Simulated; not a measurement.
# TaN: stress in a strained cell, part 2 of 2

TaN is deformed so: zz strain of -1 %. What stress and forces result, by LAPW, PAW and all-electron datasets made for the crystal?

DFT LDA; a database cell (COD). «Crystal datasets» are all-electron PAW datasets made for this crystal. Earlier steps stand in the parts before.

**5. All-electron PAW on datasets made for the crystal**

Input file input.yaml:

```yaml
crystal:
  lattice:
    - [5.1849992558, 0.0, 0.0]
    - [-2.5924996279, 4.4903410741, 0.0]
    - [0.0, 0.0, 2.87892]
  atoms:
    - { symbol: Ta, position: [0.0, 0.0, 0.0] }
    - { symbol: Ta, position: [0.3333333333, 0.6666666667, 0.5] }
    - { symbol: Ta, position: [0.6666666667, 0.3333333333, 0.5] }
    - { symbol: "N", position: [0.5, 0.0, 0.0] }
    - { symbol: "N", position: [0.5, 0.5, 0.0] }
    - { symbol: "N", position: [0.0, 0.5, 0.0] }
kpoints:
  mp_grid: { grid: [5, 5, 8] }
scf:
  occupations: { method: fermi_dirac, width: 0.03 }
hamiltonian:
  xc: lda
  pseudopotentials: { kind: all_electron, datasets: crystal }
output:
  forces: true
  stress: true
  eigenvalues: true
  efg: { contact_densities: true }
```

The run is started by

```console
$ dft run input.yaml --threads 2 --pin off --max-ram 8192MiB --backend cpu --events-out ev --progress --plain --runs-dir out
```

The program printed:

```text
hamiltonian.pseudopotentials.datasets: crystal makes datasets for this crystal and solves the spheres of its atoms anew in each pass: cutoff 500.0 eV, the density's 2000.0 eV; for an error of 0.50 meV an atom under PBE, 3.0 meV for the cell; an energy difference from a run of another recipe may be off by several times the error for the cell, under r2SCAN by more, where some 0.1 meV an atom stays at smaller errors; N in spheres of 0.847 Å, 5 of its electrons in bands; Ta in spheres of 1.222 Å, 27 of its electrons in bands
band count auto-derived: 64 (N_el = 96.0; filled up to band 48; 58 by the electrons, moments and atoms)
Ta: output.efg is read without spin–orbit coupling, which moves field gradients at and beside such atoms by some per cent and up to a factor of two; PAW files take it under magnetization.noncollinear and magnetization.spin_orbit
Engine: dft
Pseudopotentials: kind: all_electron
Pseudopotential: Ta, paw, valence charge 27, recommended cutoff 500 eV (normal), Koelling and Harmon's equation, gaussian nucleus
Pseudopotential: N, paw, valence charge 5, recommended cutoff 500 eV (normal), Koelling and Harmon's equation, gaussian nucleus
Functional definition: SPW92
  exchange = slater_x
  correlation = pw_c
Crystal: 6 atoms, lattice volume = 67.028 Å³
Basis set: ecut = 500 eV, 1739 PW (Γ)
Bands: 64, of which v1, the nominal top of the filled ones, is band 48 counted from 1 (47 counted from 0)
Symmetry: 24 space group operations
Space group: P6/mmm (ITA 191), of the structure as read, at distance tolerance 4.1e-5 Å
k-points: 25 of 200
Non-local potential: Ta, projectors of the file, l = 0: 2, l = 1: 2, l = 2: 1, l = 3: 2
Non-local potential: N, projectors of the file, l = 0: 1, l = 1: 1
PAW form: soft (Blöchl's): semilocal exchange-correlation on the pseudo side does not see the compensation charge
PAW one-centre angular grid: Ta, 590 points (default); XC on its mesh's 1785 points in the sphere
PAW one-centre angular grid: N, 110 points (default); XC on its mesh's 1901 points in the sphere
Initial density: superposition of atomic densities (neutral atoms: chi_scale 0, normalization atom)
Initial wavefunctions: pseudopotential atomic-orbital guess
Functional: x = slater, c = lda
iter 1 solved again at ethr=3.97e-2 eV; its pass at ethr=1.00e-1 eV (dr2=3.81e1 eV) is discarded
SCF iter   1: F=—  HF=-1277414.461050 eV  |F-HF|=—  |Δ(HF+E_count)|=         —  Δρ=2.15e-1  dr2=3.72e1  ethr=3.97e-2  ⟨swp⟩=2.0  Hψ=7571  notcnv=0
preconditioner: auto → Kerker (q_TF=auto, 2.897 Å⁻¹)  [metal: Δε(μ)=0.147 eV  Ē_g=23.342 eV  σ=0.030 eV  W_gap=0.49  n_scr=32 (ndim 8)  ℏωp=43.0 eV  f_vac=0.000  D(μ)=0.90/eV (n_scr^D=6)]
SCF iter   2: F=—  HF=-1277406.123440 eV  |F-HF|=—  |Δ(HF+E_count)|=    8.34e0  Δρ=7.31e-2  dr2=4.65e0  ethr=3.87e-2  ⟨swp⟩=3.1  Hψ=3450  notcnv=0  defer=2
preconditioner: auto → Resta (q_TF=auto, 2.897 Å⁻¹)  ε∞=4.3  [insulator: Δε(μ)=0.172 eV  Ē_g=23.702 eV  σ=0.030 eV  W_gap=0.87  n_scr=32 (ndim 8)  ℏωp=43.0 eV  f_vac=0.000  D(μ)=0.26/eV (n_scr^D=0)  ε∞_Penn≈4.3]
iter 3 solved again at ethr=4.08e-4 eV; its pass at ethr=4.85e-3 eV (dr2=3.92e-1 eV) is discarded
SCF iter   3: F=—  HF=-1277404.692578 eV  |F-HF|=—  |Δ(HF+E_count)|=    1.43e0  Δρ=3.47e-2  dr2=3.94e-1  ethr=4.08e-4  ⟨swp⟩=2.0  Hψ=6782  notcnv=0
SCF iter   4: F=—  HF=-1277404.661784 eV  |F-HF|=—  |Δ(HF+E_count)|=   3.08e-2  Δρ=1.37e-2  dr2=5.56e-2  ethr=4.08e-4  ⟨swp⟩=3.0  Hψ=3949  notcnv=0
SCF iter   5: F=—  HF=-1277404.659524 eV  |F-HF|=—  |Δ(HF+E_count)|=   2.26e-3  Δρ=2.99e-3  dr2=6.05e-3  ethr=5.80e-5  ⟨swp⟩=3.0  Hψ=3952  notcnv=0
SCF iter   6: F=—  HF=-1277404.659446 eV  |F-HF|=—  |Δ(HF+E_count)|=   7.86e-5  Δρ=8.84e-4  dr2=2.26e-4  ethr=6.31e-6  ⟨swp⟩=3.0  Hψ=3384  notcnv=0
SCF iter   7: F=—  HF=-1277404.659328 eV  |F-HF|=—  |Δ(HF+E_count)|=   1.18e-4  Δρ=4.30e-4  dr2=2.17e-4  ethr=2.35e-7  ⟨swp⟩=3.0  Hψ=3653  notcnv=0
SCF iter   8: F=—  HF=-1277404.659271 eV  |F-HF|=—  |Δ(HF+E_count)|=   5.75e-5  Δρ=1.35e-4  dr2=6.32e-6  ethr=2.26e-7  ⟨swp⟩=3.0  Hψ=2971  notcnv=0
SCF iter   9: F=—  HF=-1277404.659272 eV  |F-HF|=—  |Δ(HF+E_count)|=   1.69e-6  Δρ=5.42e-5  dr2=1.67e-6  ethr=6.58e-9  ⟨swp⟩=3.0  Hψ=3078  notcnv=0
SCF iter  10: F=-1277404.659272 eV  HF=-1277404.659272 eV  |F-HF|=5.80e-8  |Δ(HF+E_count)|=   1.08e-7  Δρ=1.16e-5  dr2=8.61e-8  ethr=1.73e-9  ⟨swp⟩=2.5  Hψ=2821  notcnv=0
SCF 1 converged in 10 iterations: F = -1277404.659273 eV  dr2 = 8.61e-8
  Residual-converged pass: ⟨swp⟩=4.0  Hψ=3254  notcnv=0  max |occ|·‖R‖ = 6.6e-6 eV (tolerance 6.7e-6 eV)  dr2=8.25e-8  dr2_onsite=7.41e-8  max |Δocc| = 1.1e-9
SCF converged after 10 iterations
Free energy (F): -1277404.659273 eV
Harris-Foulkes:  -1277404.659273 eV  (|F-HF|=5.80e-8)
Internal energy: -1277404.654071 eV  (E = F + TS)
E sigma→0 (E₀):  -1277404.656672 eV
Entropy (-TS):   -0.005202 eV (-0.867 meV/atom)
Past the cutoff: the bands carry plane waves up to 1.75 times it, of which those up to 1.5 times it add -0.000412 eV an atom, each by itself; the spheres take 0.000270 eV an atom off the energy for waves past 1.75 times it
By the cutoff:   a pressure is off by up to 0.009 GPa (1.2 times the spheres' own share and the shells' term, over an atom's volume, and 0.004 GPa: a bound that held against runs at twice the plane waves)
Past the cutoffs: a stress includes 0.0023 GPa for waves and charges beyond them, in addition to the slope of what the spheres take
In the spheres:  the bands' charges fall short by 5.5e-7 e at most (sound up to 1e-3)
Fermi energy:    24.588122 eV
--- Per-component energies (eV) ---
  The terms above E_closure are by the made datasets' own strengths, without shells solved beside the bands.
--- Forces (eV/Å), atoms counted from 1 ---
  atom   1  Ta     0.00000000    -0.00000000     0.00000000
  atom   2  Ta    -0.00000000    -0.00000000    -0.00000000
  atom   3  Ta     0.00000000     0.00000000     0.00000000
  atom   4  N      0.00000000     0.00000000     0.00000000
  atom   5  N     -0.00000000    -0.00000000     0.00000000
  atom   6  N     -0.00000000    -0.00000000     0.00000000
  max |Σ_I F_I| component: 1.85e-17 eV/Å
--- Stress (GPa, compression-positive) ---
       -1.581115      -0.000000      -0.000000
       -0.000000      -1.581115       0.000000
       -0.000000       0.000000       0.983209
  P = ⅓ Tr σ = -0.7263 GPa (-7.263 kbar)
--- PAW observables at the nuclei: V_zz in 10²¹ V/m², potentials from the cell's mean, atoms counted from 1 ---
  atom   1  Ta V_zz =   -46.390548   η = -0.0000   by run symmetry: allowed
            electrostatic potential = -14493.953503 V   contact ρ = 8119491.425381 e/Å³
  atom   2  Ta V_zz =   -36.323341   η = -0.0000   by run symmetry: allowed
            electrostatic potential = -14493.932166 V   contact ρ = 8119543.383991 e/Å³
  atom   3  Ta V_zz =   -36.323341   η = 0.0000   by run symmetry: allowed
            electrostatic potential = -14493.932166 V   contact ρ = 8119543.383991 e/Å³
  atom   4  N  V_zz =    +3.032383   η = 0.7030   by run symmetry: allowed
            electrostatic potential = -526.895685 V   contact ρ = 1391.148871 e/Å³
  atom   5  N  V_zz =    +3.032383   η = 0.7030   by run symmetry: allowed
            electrostatic potential = -526.895685 V   contact ρ = 1391.148871 e/Å³
  atom   6  N  V_zz =    +3.032383   η = 0.7030   by run symmetry: allowed
            electrostatic potential = -526.895685 V   contact ρ = 1391.148871 e/Å³
--- Band table (eV; the first three rows and the last of 25) ---
  k-point 0: bands = ["-44.6000", "-44.5509", "-44.1860", "-11.5523", "-11.5523", "-11.1384", "-11.1384", "-10.9183", "-10.7770", "-10.7530", "-10.7530", "-9.9759", "3.5959", "3.6273", "3.6336", "3.6336", "3.6520", "3.6520", "3.6608", "3.6608", "3.6625", "3.6628", "3.6709", "3.6709", "3.7130", "3.7344", "3.8234", "3.8237", "3.9219", "3.9219", "3.9531", "3.9531", "4.0066", "6.2344", "9.5938", "9.5938", "14.1689", "17.2955", "17.2955", "18.3526", "18.3526", "18.9348", "21.4381", "21.4655", "21.4655", "21.9755", "22.3633", "23.2186", "23.2186", "25.4143", "25.4143", "25.7114", "26.8005", "26.8005", "27.5147", "27.8769", "27.8769", "28.3479"]
  k-point 1: bands = ["-44.5920", "-44.5431", "-44.1797", "-11.5270", "-11.5270", "-11.1127", "-11.1127", "-11.0791", "-10.9219", "-10.7489", "-10.7489", "-10.0855", "3.6006", "3.6281", "3.6308", "3.6308", "3.6569", "3.6569", "3.6628", "3.6629", "3.6655", "3.6655", "3.6702", "3.6702", "3.7045", "3.7255", "3.8235", "3.8239", "3.9208", "3.9208", "3.9573", "3.9573", "3.9985", "6.5982", "9.4235", "9.4235", "14.7646", "17.3032", "17.3032", "18.2243", "18.2243", "18.8026", "20.6726", "20.6726", "21.4004", "22.0550", "23.0586", "23.5716", "23.5716", "25.3232", "25.3232", "25.8938", "27.0959", "27.0959", "27.6607", "27.6607", "27.7009", "29.0627"]
  k-point 2: bands = ["-44.5728", "-44.5244", "-44.1645", "-11.4653", "-11.4653", "-11.4503", "-11.2590", "-11.0471", "-11.0471", "-10.7420", "-10.7420", "-10.3430", "3.6089", "3.6210", "3.6210", "3.6300", "3.6606", "3.6606", "3.6632", "3.6634", "3.6728", "3.6728", "3.6850", "3.6856", "3.6856", "3.7062", "3.8235", "3.8243", "3.9180", "3.9180", "3.9674", "3.9674", "3.9803", "7.5366", "9.0152", "9.0152", "16.3192", "17.0913", "17.0913", "17.6704", "18.0500", "18.0500", "19.9041", "19.9041", "22.2555", "22.5763", "23.8127", "23.8127", "24.3353", "24.3353", "24.8458", "26.3946", "27.6960", "27.6960", "28.0677", "28.0677", "28.1969", "30.4115"]
  k-point 24: bands = ["-44.5266", "-44.5168", "-44.1428", "-11.8641", "-11.8066", "-11.4266", "-11.2241", "-11.1029", "-10.9001", "-10.7417", "-10.7303", "-10.6706", "3.5974", "3.6181", "3.6306", "3.6357", "3.6445", "3.6454", "3.6509", "3.6595", "3.6756", "3.6781", "3.6988", "3.7047", "3.7078", "3.7126", "3.8232", "3.8249", "3.9139", "3.9141", "3.9575", "3.9813", "3.9814", "8.3741", "8.7858", "9.0430", "16.2585", "16.8918", "17.2281", "17.2667", "17.8285", "17.9541", "18.7302", "20.6649", "20.9672", "21.6133", "22.6388", "22.7167", "26.3745", "26.5645", "27.5249", "27.6671", "27.6999", "28.3454", "28.5154", "28.8071", "30.7218", "30.9369"]
```

Run time: 25 s. Hardware: 2 threads of Arm Neoverse V1, shared host; peak memory 0.97 GiB.

This run gives: pressure -0.73 GPa; no gap; Vzz Ta1 -46.4 (η = 0.00), Ta2 -36.3 (η = 0.00), N4 3.03 (η = 0.70) (10²¹ V/m²).

**6. Side by side**

Stress (GPa, compression positive):

```csv
method,xx,yy,zz,yz,xz,xy
LAPW,-1.58,-1.58,0.98,0.00,0.00,0.00
PAW,-1.54,-1.54,1.16,0.00,0.00,0.00
crystal datasets,-1.58,-1.58,0.98,0.00,0.00,0.00
```

| method | pressure (GPa) | Vzz Ta1 (10²¹ V/m²) | Vzz Ta2 (10²¹ V/m²) | Vzz N4 (10²¹ V/m²) | SCF cycles, all passes |
| --- | --- | --- | --- | --- | --- |
| LAPW | -0.73 | – | – | – | 12 |
| PAW | -0.64 | -46.06 | -39.33 | 3.00 | 7 |
| crystal datasets | -0.73 | -46.39 | -36.32 | 3.03 | 10 |

**7. Summary of results**

This closing draws on all 2 parts.

```
                                 quantity                                              value
                                 pressure  LAPW -0.73, PAW -0.64, crystal datasets -0.73 GPa
largest shear or deviatoric stress (LAPW)                                           1.71 GPa
```

**Reading.** The largest part of the stress beyond the pressure is 1.71 GPa in size, in the zz component; the atoms are carried along and not relaxed. No run of the undeformed cell stands beside it, so the pressure holds what the given cell had before the change. PAW: stress within 0.18 GPa of LAPW. Crystal datasets: stress within 0.01 GPa of LAPW. Spin-orbit coupling is left out, though the cell holds Ta; in elements this heavy it can shift bands and gaps by tenths of an eV.
